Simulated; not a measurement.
# Li2ThN2: checks on the settings of a gradient run, part 3 of 4

Aim: follow the field gradients at the nuclei of Li2ThN2 through further changes. The cell is a structure deposited in the COD. Its positions were relaxed in an earlier run. Planned: a check of preconditioner with hubbard; a check of hubbard with kind; a check of method with width; a check of accuracy.

DFT, PBE, plane-wave PAW, default files, scalar-relativistic, as far as a step names no other. Earlier steps stand in the parts before.

**4. Settings changed: scf.occupations.method = methfessel_paxton, scf.occupations.width = 0.001**

input.yaml reads:

```yaml
crystal:
  lattice:
    - [6.397999769, 0.0, 0.0]
    - [-3.1989998845, 5.5408303334, 0.0]
    - [0.0, 0.0, 5.547]
  atoms:
    - { symbol: Li, position: [0.3677242772, 0.0570237601, 0.5898772498] }
    - { symbol: Li, position: [0.9429762399, 0.3107005171, 0.5898772498] }
    - { symbol: Li, position: [0.6892994829, 0.6322757228, 0.5898772498] }
    - { symbol: Li, position: [0.6322757228, 0.9429762399, 0.4101227502] }
    - { symbol: Li, position: [0.0570237601, 0.6892994829, 0.4101227502] }
    - { symbol: Li, position: [0.3107005171, 0.3677242772, 0.4101227502] }
    - { symbol: Th, position: [0.0, 0.0, 0.0] }
    - { symbol: Th, position: [0.3333333333, 0.6666666667, -0.028165362] }
    - { symbol: Th, position: [0.6666666667, 0.3333333333, 1.028165362] }
    - { symbol: "N", position: [0.3302015797, -0.0115734089, 0.2275135305] }
    - { symbol: "N", position: [1.0115734089, 0.3417749886, 0.2275135305] }
    - { symbol: "N", position: [0.6582250114, 0.6697984203, 0.2275135305] }
    - { symbol: "N", position: [0.6697984203, 1.0115734089, 0.7724864695] }
    - { symbol: "N", position: [-0.0115734089, 0.6582250114, 0.7724864695] }
    - { symbol: "N", position: [0.3417749886, 0.3302015797, 0.7724864695] }
kpoints:
  mp_grid: { grid: [4, 4, 4] }
scf:
  occupations: { method: methfessel_paxton, width: 0.001 }
hamiltonian:
  xc: pbe
  pseudopotentials: { kind: paw }
output:
  forces: true
  stress: true
  populations: true
  efg:
    quadrupole_moments_barn: { Li: -0.0401, "N": 0.02044 }
    contact_densities: true
```

Run with:

```console
> dft run input.yaml --threads 1 --pin off --max-ram 3072MiB --backend cpu --events-out ev --progress --plain --runs-dir out
```

The log of the run:

```text
Warning: RAYON_NUM_THREADS=1 ignored (pool sized by the plan → 1); use --threads N
Th: projections on atomic orbitals take those of the free atom [Xe 4f14 5d10] 5f0 6s2 6p6 6d2 7s2, of charge +0.00 (hamiltonian.pseudopotentials.projection_atoms); the dataset's partial waves leave at most 9.8e-5 of an orbital's norm unspanned inside its sphere
Th: output.efg is read without spin–orbit coupling, which moves field gradients at and beside such atoms by some per cent and up to a factor of two; PAW files take it under magnetization.noncollinear and magnetization.spin_orbit
Engine: dft, x86_64-unknown-linux-gnu
Pseudopotentials: kind: paw
Pseudopotential: Li, paw, valence charge 3, recommended cutoff 420 eV (normal), Li.paw
Pseudopotential: Th, paw, valence charge 12, recommended cutoff 420 eV (normal), Th.paw
Pseudopotential: N, paw, valence charge 5, recommended cutoff 420 eV (normal), N.paw
Functional definition: PBE
  parameter kappa = 0.804
  parameter beta = 0.06672455060314922
  exchange = pbe_x(kappa = kappa, mu = beta*pi^2/3)
  correlation = pbe_c(beta = beta)
Crystal: 15 atoms, lattice volume = 196.642 Å³
Basis set: ecut = 420 eV, 3871 PW (Γ), exchange–correlation on 90×90×80 points (8 copies of the dense FFT grid, shifted against one another)
Bands: 57, of which v1, the nominal top of the filled ones, is band 42 counted from 1 (41 counted from 0)
Symmetry: 6 space group operations
Space group: P-3 (ITA 147), of the structure as read, at distance tolerance 5.8e-5 Å
k-points: 14 of 64
Non-local potential: Li, projectors of the file, l = 0: 3, l = 1: 2, l = 2: 1
Non-local potential: Th, projectors of the file, l = 0: 3, l = 1: 2, l = 2: 2, l = 3: 3
Non-local potential: N, projectors of the file, l = 0: 2, l = 1: 2, l = 2: 1
PAW form: soft (Blöchl's): semilocal exchange-correlation on the pseudo side does not see the compensation charge
PAW one-centre angular grid: Li, 110 points (default); XC on 64 Gauss nodes
PAW one-centre angular grid: Th, 590 points (default); XC on 64 Gauss nodes
PAW one-centre angular grid: N, 110 points (default); XC on 64 Gauss nodes
Initial density: superposition of atomic densities (neutral atoms: chi_scale 0, normalization atom), corrected by the library's trained network
Initial wavefunctions: pseudopotential atomic-orbital guess
Functional: x = pbe(κ = 0.804, μ = 0.2195149727645171), c = pbe(β = 0.06672455060314922)
SCF iter   1: F=—  HF=-43249.023039 eV  |F-HF|=—  |Δ(HF+E_count)|=         —  Δρ=2.17e-3  dr2=9.22e-3  ethr=1.77e-3  ⟨swp⟩=8.9  Hψ=3462  notcnv=0  defer=15
preconditioner: auto → Resta (q_TF=auto, 2.368 Å⁻¹)  ε∞=4.8  [insulator: Δε(μ)=2.200 eV  Ē_g=11.101 eV  σ=0.001 eV  W_gap=1.00  n_scr=46 (ndim 8)  ℏωp=21.5 eV  f_vac=0.000  D(μ)=0.00/eV (n_scr^D=0)  ε∞_Penn≈4.8]
SCF iter   2: F=—  HF=-43249.020321 eV  |F-HF|=—  |Δ(HF+E_count)|=   2.72e-3  S|Δr|=    0.00e0  Δρ=1.14e-3  dr2=2.58e-3  ethr=1.10e-5  ⟨swp⟩=3.0  Hψ=1431  notcnv=0  defer=132
SCF iter   3: F=—  HF=-43249.021134 eV  |F-HF|=—  |Δ(HF+E_count)|=   8.13e-4  S|Δr|=    0.00e0  Δρ=5.46e-4  dr2=7.04e-4  ethr=3.08e-6  ⟨swp⟩=3.0  Hψ=1074  notcnv=0  defer=132
SCF iter   4: F=—  HF=-43249.021065 eV  |F-HF|=—  |Δ(HF+E_count)|=   6.87e-5  S|Δr|=    0.00e0  Δρ=1.40e-4  dr2=3.11e-5  ethr=8.38e-7  ⟨swp⟩=2.8  Hψ=1104  notcnv=0  defer=132
SCF iter   5: F=—  HF=-43249.021215 eV  |F-HF|=—  |Δ(HF+E_count)|=   1.50e-4  S|Δr|=    0.00e0  Δρ=4.53e-5  dr2=6.39e-6  ethr=3.70e-8  ⟨swp⟩=2.4  Hψ=1201  notcnv=0  defer=132
SCF iter   6: F=—  HF=-43249.021216 eV  |F-HF|=—  |Δ(HF+E_count)|=   9.88e-7  S|Δr|=    0.00e0  Δρ=1.24e-5  dr2=5.57e-7  ethr=7.61e-9  ⟨swp⟩=2.0  Hψ=996  notcnv=0  defer=132
SCF iter   7: F=-43249.021216 eV  HF=-43249.021216 eV  |F-HF|=1.11e-8  |Δ(HF+E_count)|=   1.07e-7  S|Δr|=    0.00e0  Δρ=3.60e-6  dr2=4.79e-8  ethr=1.19e-10  ⟨swp⟩=12.6  Hψ=3792  notcnv=0
SCF 1 converged in 7 iterations: F = -43249.021216 eV  dr2 = 4.79e-8
SCF converged after 7 iterations
Stability not checked: this state was not tested for a lower state beside it, because cold or Methfessel-Paxton smearing, or corrected tetrahedra, fill the levels in a way that the test cannot read (fill_not_monotonic; see scf.lower_state_search)
Free energy (F): -43249.021216 eV
Harris-Foulkes:  -43249.021216 eV  (|F-HF|=1.11e-8)
Internal energy: -43249.021216 eV  (E = F + TS)
E sigma→0 (E₀):  -43249.021216 eV
Fermi energy:    10.521645 eV
Step filling:    the computed levels leave a gap of 2.2158 eV = 2215.8 smearing widths at the electron count; against every level under it full and every level over it empty, smearing changes F+E_penalty+E_count by +0.00e0 meV and its σ→0 estimate by +0.00e0 meV
--- Per-component energies (eV) ---
  E_band       = -446.601893
  E_kinetic    = 1597.103249
  E_local      = -2999.053499  (includes V_loc(G=0)·N_el)
  E_nonlocal   = 552.355211
  E_hartree    = 906.762076
  E_xc         = -1599.158456
  E_vxc        = -1083.345141  (∫ρ·V_xc dr)
  E_paw        = -37033.230965  (= ΣΔE_a)
  E_vpaw       = -327.181735  (= ΣTr[D̂ρ^β])
  E_aug_tail   = 0.000686  (compensation charges beyond the density's cutoff)
  E_ewald      = -4673.799518
  E_smearing   = -0.000000  (= −TS)
  E_closure    = -0.000000  (closes the sum)
  Σ components = -43249.021216   (vs F -43249.021216, Δ=0.00e0)
--- Forces (eV/Å), atoms counted from 1 ---
  atom   1  Li    -0.00527734    -0.00744436    -0.00876130
  atom   2  Li     0.00908567    -0.00084813    -0.00876130
  atom   3  Li    -0.00380833     0.00829249    -0.00876130
  atom   4  Li     0.00527734     0.00744436     0.00876130
  atom   5  Li    -0.00908567     0.00084813     0.00876130
  atom   6  Li     0.00380833    -0.00829249     0.00876130
  atom   7  Th    -0.00000000     0.00000000     0.00000000
  atom   8  Th     0.00000000     0.00000000    -0.00589948
  atom   9  Th    -0.00000000    -0.00000000     0.00589948
  atom  10  N      0.01725596     0.00459059     0.00157546
  atom  11  N     -0.01260355     0.01264880     0.00157546
  atom  12  N     -0.00465241    -0.01723939     0.00157546
  atom  13  N     -0.01725596    -0.00459059    -0.00157546
  atom  14  N      0.01260355    -0.01264880    -0.00157546
  atom  15  N      0.00465241     0.01723939    -0.00157546
  max |Σ_I F_I| component: 3.47e-18 eV/Å
--- Stress (GPa, compression-positive) ---
        0.774720       0.000000      -0.000000
       -0.000000       0.774720      -0.000000
       -0.000000      -0.000000      -0.723975
  P = ⅓ Tr σ = 0.2752 GPa (2.752 kbar)
--- PAW observables at the nuclei: V_zz in 10²¹ V/m², potentials from the cell's mean, atoms counted from 1 ---
  atom   1  Li V_zz =    +0.245671   η = 0.9868   by run symmetry: allowed   C_q = -0.2382 MHz
            electrostatic potential = -174.520145 V   contact ρ = 94.667099 e/Å³
  atom   2  Li V_zz =    +0.245671   η = 0.9868   by run symmetry: allowed   C_q = -0.2382 MHz
            electrostatic potential = -174.520145 V   contact ρ = 94.667099 e/Å³
  atom   3  Li V_zz =    +0.245671   η = 0.9868   by run symmetry: allowed   C_q = -0.2382 MHz
            electrostatic potential = -174.520145 V   contact ρ = 94.667097 e/Å³
  atom   4  Li V_zz =    +0.245671   η = 0.9868   by run symmetry: allowed   C_q = -0.2382 MHz
            electrostatic potential = -174.520145 V   contact ρ = 94.667099 e/Å³
  atom   5  Li V_zz =    +0.245671   η = 0.9868   by run symmetry: allowed   C_q = -0.2382 MHz
            electrostatic potential = -174.520145 V   contact ρ = 94.667099 e/Å³
  atom   6  Li V_zz =    +0.245671   η = 0.9868   by run symmetry: allowed   C_q = -0.2382 MHz
            electrostatic potential = -174.520145 V   contact ρ = 94.667097 e/Å³
  atom   7  Th V_zz =   +32.914741   η = 0.0000   by run symmetry: allowed
            electrostatic potential = -20415.739573 V   contact ρ = 31074703.564763 e/Å³
  atom   8  Th V_zz =   +35.170525   η = 0.0000   by run symmetry: allowed
            electrostatic potential = -20415.978537 V   contact ρ = 31074709.833160 e/Å³
  atom   9  Th V_zz =   +35.170525   η = 0.0000   by run symmetry: allowed
            electrostatic potential = -20415.978537 V   contact ρ = 31074709.833160 e/Å³
  atom  10  N  V_zz =    -1.130763   η = 0.5431   by run symmetry: allowed   C_q = -0.5589 MHz
            electrostatic potential = -519.266118 V   contact ρ = 1416.146817 e/Å³
  atom  11  N  V_zz =    -1.130763   η = 0.5431   by run symmetry: allowed   C_q = -0.5589 MHz
            electrostatic potential = -519.266118 V   contact ρ = 1416.146817 e/Å³
  atom  12  N  V_zz =    -1.130763   η = 0.5431   by run symmetry: allowed   C_q = -0.5589 MHz
            electrostatic potential = -519.266118 V   contact ρ = 1416.146817 e/Å³
  atom  13  N  V_zz =    -1.130763   η = 0.5431   by run symmetry: allowed   C_q = -0.5589 MHz
            electrostatic potential = -519.266118 V   contact ρ = 1416.146817 e/Å³
  atom  14  N  V_zz =    -1.130763   η = 0.5431   by run symmetry: allowed   C_q = -0.5589 MHz
            electrostatic potential = -519.266118 V   contact ρ = 1416.146817 e/Å³
  atom  15  N  V_zz =    -1.130763   η = 0.5431   by run symmetry: allowed   C_q = -0.5589 MHz
            electrostatic potential = -519.266118 V   contact ρ = 1416.146817 e/Å³
--- Band table (eV; the first three rows and the last of 14) ---
  k-point 0: bands = ["-35.1862", "-35.1280", "-35.1280", "-35.1228", "-35.1228", "-35.0725", "-28.0226", "-27.8470", "-27.7852", "-7.1977", "-7.1977", "-7.1584", "-7.1584", "-7.1411", "-6.1513", "-6.1124", "-5.4476", "-5.4476", "-2.9868", "-1.6504", "-1.6504", "-1.5998", "-1.5998", "-0.9040", "5.9058", "6.6690", "6.7027", "7.1104", "7.1104", "7.2853", "7.2853", "7.3449", "7.3449", "8.3241", "8.3560", "8.3560", "8.3718", "8.3718", "8.7819", "8.7819", "9.3141", "9.4137", "11.7656", "11.8913", "12.4255", "12.7741", "13.0002", "13.0002", "13.0277", "13.0277", "13.8106", "13.8106", "13.9629", "13.9629", "14.0306", "14.0773", "14.0773"]
  k-point 1: bands = ["-35.1861", "-35.1280", "-35.1280", "-35.1228", "-35.1228", "-35.0725", "-28.0226", "-27.8470", "-27.7851", "-7.1981", "-7.1981", "-7.1581", "-7.1581", "-7.1537", "-6.1628", "-6.1237", "-5.4473", "-5.4473", "-2.9435", "-1.6642", "-1.6642", "-1.5968", "-1.5968", "-0.9423", "6.1641", "7.0130", "7.0491", "7.1748", "7.1748", "7.3920", "7.3920", "7.4630", "7.4630", "7.8892", "8.2448", "8.2448", "8.2966", "8.2966", "8.7078", "8.7078", "9.0547", "9.0669", "11.9404", "12.1460", "12.4567", "12.9714", "12.9714", "12.9983", "12.9983", "13.1250", "13.7177", "13.7238", "13.7238", "13.7479", "13.8705", "13.8705", "14.0805"]
  k-point 2: bands = ["-35.1860", "-35.1280", "-35.1280", "-35.1228", "-35.1228", "-35.0726", "-28.0226", "-27.8470", "-27.7851", "-7.1985", "-7.1985", "-7.1662", "-7.1578", "-7.1578", "-6.1743", "-6.1351", "-5.4469", "-5.4469", "-2.8987", "-1.6761", "-1.6761", "-1.5955", "-1.5955", "-0.9824", "6.7562", "7.1274", "7.2249", "7.2249", "7.5142", "7.5853", "7.5853", "7.5921", "7.6060", "7.6060", "8.0651", "8.0651", "8.1858", "8.1858", "8.5160", "8.6450", "8.6450", "8.6517", "12.3373", "12.3959", "12.7259", "12.9228", "12.9228", "12.9768", "12.9791", "12.9791", "13.0848", "13.6088", "13.6088", "13.8198", "13.8198", "13.8723", "14.0825"]
  k-point 13: bands = ["-35.1701", "-35.1540", "-35.1520", "-35.0998", "-35.0991", "-35.0852", "-27.9970", "-27.8433", "-27.8159", "-7.5678", "-7.5511", "-6.9783", "-6.6981", "-6.4240", "-6.3724", "-5.9332", "-5.9198", "-5.6619", "-2.4726", "-2.4671", "-2.1025", "-1.3099", "-0.9539", "-0.9392", "6.3337", "6.3697", "6.4296", "6.8530", "6.9377", "7.1080", "7.3656", "7.4398", "7.4830", "7.9950", "8.4684", "8.5147", "8.7049", "8.7509", "8.8447", "8.8982", "9.1005", "9.1901", "12.1155", "12.3594", "12.3847", "12.5411", "12.6222", "13.0646", "13.3470", "13.4734", "13.4794", "13.5962", "13.6539", "13.7609", "13.9885", "14.0097", "14.0590"]
--- Löwdin populations: 15 sites ---
  site symbol       q [e]
     0     Li      2.3293
     1     Li      2.3293
     2     Li      2.3293
     3     Li      2.3293
     4     Li      2.3293
     5     Li      2.3293
     6     Th     11.3506
     7     Th     11.4256
     8     Th     11.4256
     9      N      5.8712
    10      N      5.8712
    11      N      5.8712
    12      N      5.8712
    13      N      5.8712
    14      N      5.8712
  spilling = 0.007090 (of n_electrons = 84.000000)
```

It took 14 s on 1 thread of an x86-64 CPU, shared host; peak memory 0.66 GiB.

State: gap on the mesh 2.22 eV, largest force 0.018 eV/Å, pressure 0.3 GPa.

Beside the values of step 1 (V_zz in 10²¹ V/m²):

```csv
site,atoms,"V_zz, PBE relaxed","V_zz, new settings","η, PBE relaxed","η, new settings"
Li,"1, 2, 3, …",0.25,0.25,0.99,0.99
Th7,7,32.9,32.9,0.00,0.00
Th8,"8, 9",35.2,35.2,0.00,0.00
N,"10, 11, 12, …",-1.13,-1.13,0.54,0.54
```

The sizes of the gradients above 0.15 moved by less than 0.1 % at any site. The free energy stayed within 0.1 meV/atom.

[end of part 3 of 4]
